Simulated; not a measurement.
**AlGe (quartet): B2PLYP, RPA-PBE over vertical spin and charge gaps, cc-pVTZ**

How well do these functionals follow the top wave-function level for AlGe (quartet) over vertical spin and charge gaps?

Method: cc-pVTZ, all electrons in the functionals, frozen cores in the correlation of double hybrids and RPA; program: unnamed code, Gaussian basis.

The runs, in order: B2PLYP, RPA-PBE, at charge 0, quartet; charge 0, doublet; charge 0, sextet; charge 1, triplet; charge 1, quintet.

14 further runs of the same task are left out: 1 for a mislabelled method, 7 that didn't finish, 6 set aside as unsound or not needed.

## Step 1: What is computed

The geometry is a PBE0/def2-TZVP stationary point (not a proven minimum). No spin-orbit coupling is included. The filled d shell of Ge may be among the frozen orbitals whatever the setting's name suggests; the logs give the count.

2 atoms, charge 0, spin multiplicity 4.

Atoms are counted from 1 here; the program's logs count them from 0.

Bond lengths: Ge1–Al2 2.467 Å.

No dispersion term is added.

The geometry shown and the zero of energy belong to the point charge 0, quartet. The yardstick, UCCSDT(Q), and other wave-function levels (R restricted, U unrestricted, valence and pair active spaces) come from earlier runs.

## Step 2: B2PLYP, charge 0, quartet

in.yaml

```yaml
crystal:
  periodic: [false, false, false]
  atoms:
    - {symbol: Ge, position_ang: [0.000000, 0.000000, 0.000000]}
    - {symbol: Al, position_ang: [0.000000, 0.000000, 2.466944]}
basis:
  gaussian: {orbitals: cc-pVTZ}
magnetization: {spin_polarized: true, initial_magnetization: 3}
hamiltonian: {xc: {name: B2PLYP}}
correlation: {electrons: outside_noble_gas}
```

Launch:

```bash
> dft run in.yaml --threads 1 --pin off --events-out ev --progress --plain --max-ram 2393MiB
```

The program printed:

```text
Functional definition: B2PLYP
  name "B2PLYP"
  cite "Grimme, J. Chem. Phys. 124, 034108 (2006) doi:10.1063/1.2148954"
  cite "Becke, Phys. Rev. A 38, 3098 (1988) doi:10.1103/PhysRevA.38.3098"
  cite "Lee, Yang & Parr, Phys. Rev. B 37, 785 (1988) doi:10.1103/PhysRevB.37.785"
  parameter a = 0.53
  parameter c = 0.27
  exchange = (1 - a)*b88_x + a*exact_x
  correlation = (1 - c)*lyp_c + c*(mp2_os + mp2_ss)
510 factors; integrals over basis functions are off by at most 9.2e-4 eV
mean field evaluation 1: about -63098.4939 eV, gradient 5.6e0 eV
mean field evaluation 2: about -63098.5352 eV, gradient 5.6e0 eV
mean field evaluation 4: about -63098.9346 eV, gradient 1.3e0 eV
mean field evaluation 8: about -63098.9482 eV, gradient 4.8e-2 eV
mean field evaluation 16: about -63098.9483 eV, gradient 2.9e-4 eV
mean field -63098.94826569 eV, -2318.8435787609 hartree, gradient 4.7e-6 eV, S^2 3.758349; 0 other end points of the search recorded, 0 dependent functions left out
19 core orbitals not correlated: weight in the atoms' cores, before any rotation towards them, 1.000 or more for the frozen orbitals, at most 0.000 for the correlated occupied ones
reference -63098.94837670 eV, -2318.8435828405 hartree; 5, 2 occupied and 53, 56 virtual orbitals, 510 factors
second order -4.05856170 eV of doubles, -0.00000000 eV of singles
Total energy: -63100.04418836 eV, -2318.8838531762 hartree
```

It took 4.7 s on 1 thread of Arm Neoverse V1, shared host.

From the report: ⟨S²⟩ of the determinant 3.758 (pure quartet: 3.75).

## Step 3: B2PLYP, charge 0, doublet

in.yaml: that of step 2 with these lines changed.

```diff
@@ -7,3 +7,3 @@
   gaussian: {orbitals: cc-pVTZ}
-magnetization: {spin_polarized: true, initial_magnetization: 3}
+magnetization: {spin_polarized: true, initial_magnetization: 1}
 hamiltonian: {xc: {name: B2PLYP}}
```

Launched as before.

The program printed:

```text
Functional definition: B2PLYP
  name "B2PLYP"
  cite "Grimme, J. Chem. Phys. 124, 034108 (2006) doi:10.1063/1.2148954"
  cite "Becke, Phys. Rev. A 38, 3098 (1988) doi:10.1103/PhysRevA.38.3098"
  cite "Lee, Yang & Parr, Phys. Rev. B 37, 785 (1988) doi:10.1103/PhysRevB.37.785"
  parameter a = 0.53
  parameter c = 0.27
  exchange = (1 - a)*b88_x + a*exact_x
  correlation = (1 - c)*lyp_c + c*(mp2_os + mp2_ss)
510 factors; integrals over basis functions are off by at most 9.2e-4 eV
mean field evaluation 1: about -63096.7089 eV, gradient 8.1e0 eV
mean field evaluation 2: about -63096.7433 eV, gradient 8.1e0 eV
mean field evaluation 4: about -63097.6071 eV, gradient 1.6e0 eV
mean field evaluation 8: about -63097.6263 eV, gradient 1.7e-1 eV
mean field evaluation 16: about -63097.6430 eV, gradient 9.8e-2 eV
mean field evaluation 32: about -63098.6858 eV, gradient 7.6e-4 eV
mean field evaluation 64: about -63098.6366 eV, gradient 5.3e-1 eV
mean field evaluation 96: about -63097.6584 eV, gradient 4.3e-1 eV
mean field evaluation 128: about -63098.6529 eV, gradient 1.4e-1 eV
mean field evaluation 160: about -63098.6214 eV, gradient 5.7e-1 eV
mean field -63098.68578470 eV, -2318.8339327625 hartree, gradient 2.6e-8 eV, S^2 1.787965; 11 other end points of the search recorded, 0 dependent functions left out
19 core orbitals not correlated: weight in the atoms' cores, before any rotation towards them, 1.000 or more for the frozen orbitals, at most 0.000 for the correlated occupied ones
reference -63098.68589436 eV, -2318.8339367922 hartree; 4, 3 occupied and 54, 55 virtual orbitals, 510 factors
second order -3.83237724 eV of doubles, -0.00000000 eV of singles
Total energy: -63099.72063621 eV, -2318.8719628539 hartree
```

It took 39 s on 1 thread of Arm Neoverse V1, shared host.

From the report: ⟨S²⟩ of the determinant 1.788 (pure doublet: 0.75). The determinant is far from a pure spin state, so its energy mixes those of several spin states (harmless only where they are near-degenerate, as at dissociation).

From charge 0, quartet: +7.5 kcal/mol.

## Step 4: B2PLYP, charge 0, sextet

in.yaml: that of step 3 with these lines changed.

```diff
@@ -7,3 +7,3 @@
   gaussian: {orbitals: cc-pVTZ}
-magnetization: {spin_polarized: true, initial_magnetization: 1}
+magnetization: {spin_polarized: true, initial_magnetization: 5}
 hamiltonian: {xc: {name: B2PLYP}}
```

Launched as before.

The program printed:

```text
Functional definition: B2PLYP
  name "B2PLYP"
  cite "Grimme, J. Chem. Phys. 124, 034108 (2006) doi:10.1063/1.2148954"
  cite "Becke, Phys. Rev. A 38, 3098 (1988) doi:10.1103/PhysRevA.38.3098"
  cite "Lee, Yang & Parr, Phys. Rev. B 37, 785 (1988) doi:10.1103/PhysRevB.37.785"
  parameter a = 0.53
  parameter c = 0.27
  exchange = (1 - a)*b88_x + a*exact_x
  correlation = (1 - c)*lyp_c + c*(mp2_os + mp2_ss)
510 factors; integrals over basis functions are off by at most 9.2e-4 eV
mean field evaluation 1: about -63094.7211 eV, gradient 5.4e0 eV
mean field evaluation 2: about -63094.7866 eV, gradient 5.4e0 eV
mean field evaluation 4: about -63095.1598 eV, gradient 1.3e0 eV
mean field evaluation 8: about -63095.1762 eV, gradient 4.8e-2 eV
mean field evaluation 16: about -63095.1763 eV, gradient 2.2e-4 eV
mean field -63095.17631012 eV, -2318.7049619502 hartree, gradient 6.4e-6 eV, S^2 8.751764; 0 other end points of the search recorded, 0 dependent functions left out
19 core orbitals not correlated: weight in the atoms' cores, before any rotation towards them, 1.000 or more for the frozen orbitals, at most 0.000 for the correlated occupied ones
reference -63095.17642328 eV, -2318.7049661090 hartree; 6, 1 occupied and 52, 57 virtual orbitals, 510 factors
second order -2.89204930 eV of doubles, -0.00000000 eV of singles
Total energy: -63095.95727659 eV, -2318.7336619388 hartree
```

It took 4.7 s on 1 thread of Arm Neoverse V1, shared host.

From the report: ⟨S²⟩ of the determinant 8.752 (pure sextet: 8.75).

From charge 0, quartet: +94.2 kcal/mol.

## Step 5: B2PLYP, charge 1, triplet

in.yaml: that of step 4 with these lines changed.

```diff
@@ -7,3 +7,4 @@
   gaussian: {orbitals: cc-pVTZ}
-magnetization: {spin_polarized: true, initial_magnetization: 5}
+total_charge: 1
+magnetization: {spin_polarized: true, initial_magnetization: 2}
 hamiltonian: {xc: {name: B2PLYP}}
```

Same command.

The program printed:

```text
Functional definition: B2PLYP
  name "B2PLYP"
  cite "Grimme, J. Chem. Phys. 124, 034108 (2006) doi:10.1063/1.2148954"
  cite "Becke, Phys. Rev. A 38, 3098 (1988) doi:10.1103/PhysRevA.38.3098"
  cite "Lee, Yang & Parr, Phys. Rev. B 37, 785 (1988) doi:10.1103/PhysRevB.37.785"
  parameter a = 0.53
  parameter c = 0.27
  exchange = (1 - a)*b88_x + a*exact_x
  correlation = (1 - c)*lyp_c + c*(mp2_os + mp2_ss)
510 factors; integrals over basis functions are off by at most 9.2e-4 eV
mean field evaluation 1: about -63090.2526 eV, gradient 1.0e1 eV
mean field evaluation 2: about -63090.2978 eV, gradient 1.0e1 eV
mean field evaluation 4: about -63091.4996 eV, gradient 1.4e0 eV
mean field evaluation 8: about -63091.5263 eV, gradient 1.6e-1 eV
mean field evaluation 16: about -63091.5316 eV, gradient 1.0e-3 eV
mean field evaluation 32: about -63091.6906 eV, gradient 1.6e-1 eV
mean field evaluation 64: about -63091.6967 eV, gradient 3.5e-2 eV
mean field -63091.69677872 eV, -2318.5770915299 hartree, gradient 9.1e-7 eV, S^2 2.016766; 4 other end points of the search recorded, 0 dependent functions left out
19 core orbitals not correlated: weight in the atoms' cores, before any rotation towards them, 1.000 or more for the frozen orbitals, at most 0.000 for the correlated occupied ones
reference -63091.69689416 eV, -2318.5770957721 hartree; 4, 2 occupied and 54, 56 virtual orbitals, 510 factors
second order -3.21308821 eV of doubles, -0.00000000 eV of singles
Total energy: -63092.56442797 eV, -2318.6089770518 hartree
```

It took 16 s on 1 thread of Arm Neoverse V1, shared host.

From the report: ⟨S²⟩ of the determinant 2.017 (pure triplet: 2.00).

From charge 0, quartet: +172.5 kcal/mol.

## Step 6: B2PLYP, charge 1, quintet

in.yaml: that of step 5 with these lines changed.

```diff
@@ -8,3 +8,3 @@
 total_charge: 1
-magnetization: {spin_polarized: true, initial_magnetization: 2}
+magnetization: {spin_polarized: true, initial_magnetization: 4}
 hamiltonian: {xc: {name: B2PLYP}}
```

Same command.

The program printed:

```text
Functional definition: B2PLYP
  name "B2PLYP"
  cite "Grimme, J. Chem. Phys. 124, 034108 (2006) doi:10.1063/1.2148954"
  cite "Becke, Phys. Rev. A 38, 3098 (1988) doi:10.1103/PhysRevA.38.3098"
  cite "Lee, Yang & Parr, Phys. Rev. B 37, 785 (1988) doi:10.1103/PhysRevB.37.785"
  parameter a = 0.53
  parameter c = 0.27
  exchange = (1 - a)*b88_x + a*exact_x
  correlation = (1 - c)*lyp_c + c*(mp2_os + mp2_ss)
510 factors; integrals over basis functions are off by at most 9.2e-4 eV
mean field evaluation 1: about -63088.1399 eV, gradient 1.1e1 eV
mean field evaluation 2: about -63088.2018 eV, gradient 1.1e1 eV
mean field evaluation 4: about -63089.5350 eV, gradient 1.4e0 eV
mean field evaluation 8: about -63089.5675 eV, gradient 1.1e-1 eV
mean field evaluation 16: about -63089.5685 eV, gradient 5.5e-4 eV
mean field -63089.56851488 eV, -2318.4988792765 hartree, gradient 1.1e-6 eV, S^2 6.001620; 2 other end points of the search recorded, 0 dependent functions left out
19 core orbitals not correlated: weight in the atoms' cores, before any rotation towards them, 1.000 or more for the frozen orbitals, at most 0.000 for the correlated occupied ones
reference -63089.56862726 eV, -2318.4988834063 hartree; 5, 1 occupied and 53, 57 virtual orbitals, 510 factors
second order -2.94374577 eV of doubles, -0.00000000 eV of singles
Total energy: -63090.36343862 eV, -2318.5280921850 hartree
```

It took 4.8 s on 1 thread of Arm Neoverse V1, shared host.

From the report: ⟨S²⟩ of the determinant 6.002 (pure quintet: 6.00).

From charge 0, quartet: +223.2 kcal/mol.

(Continued in part 2 of 2.)
